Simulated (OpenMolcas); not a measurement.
# Pt³⁺ among point charges: CASSCF and CASPT2 levels and susceptibility, part 2 of 2

Aim: the splitting of the states of Pt³⁺ in the field of 6 point charges, its lowest levels with spin-orbit coupling and its magnetic susceptibility.

OpenMolcas 26.06; ANO-RCC-VDZP, DKH2, active space 7 electrons in 5 orbitals (5d), orbitals: per spin and parity. Surroundings: Earlier steps stand in the parts before.

### Step 8. Summary of results

This closing draws on all 2 parts.

| quantity | value |
| --- | --- |
| method | SS-CASPT2, IPEA 0.25, imaginary shift 0.1 (closed shells correlated: 5s 5p) |
| spin-free ground state | doublet, 2-fold in its orbital part |
| first state of the same spin within the active space | doublet at 15500 cm⁻¹ |
| lowest level | 4-fold |
| next level | 1726.6 cm⁻¹ |
| χT at 300 K | 1.31 cm³ K/mol |
| effective moment at 300 K | 3.23 μB |

Cost by method:

| method | time of its own steps | time with the reference |
| --- | --- | --- |
| A. CASSCF | 11 s | 11 s |
| B. SS-CASPT2, IPEA 0.25, imaginary shift 0.1, +5s 5p | 3.6 s | 15 s |

Times are of one thread on a shared host.

What this shows: CASPT2 does not keep the components of a term degenerate, and the means are used. The field of point charges can differ much from that of real complexes. With metal d orbitals alone active, the gaps between spin states are rough; where two lie within a few thousand cm-1, their order is open. Point charges carry no covalency, so the field is a model and not that of real ligands.

Time and hardware: of two timed runs behind this, the shorter took 3.6 s of wall time and the longer 11 s, on one thread of Intel Xeon Platinum 8375C (Ice Lake). Launch command: `OMP_NUM_THREADS=1 MOLCAS_MEM=1689 MOLCAS_PROJECT=a pymolcas a.inp > a.log`. The machines were shared with other jobs, which can slow a run.
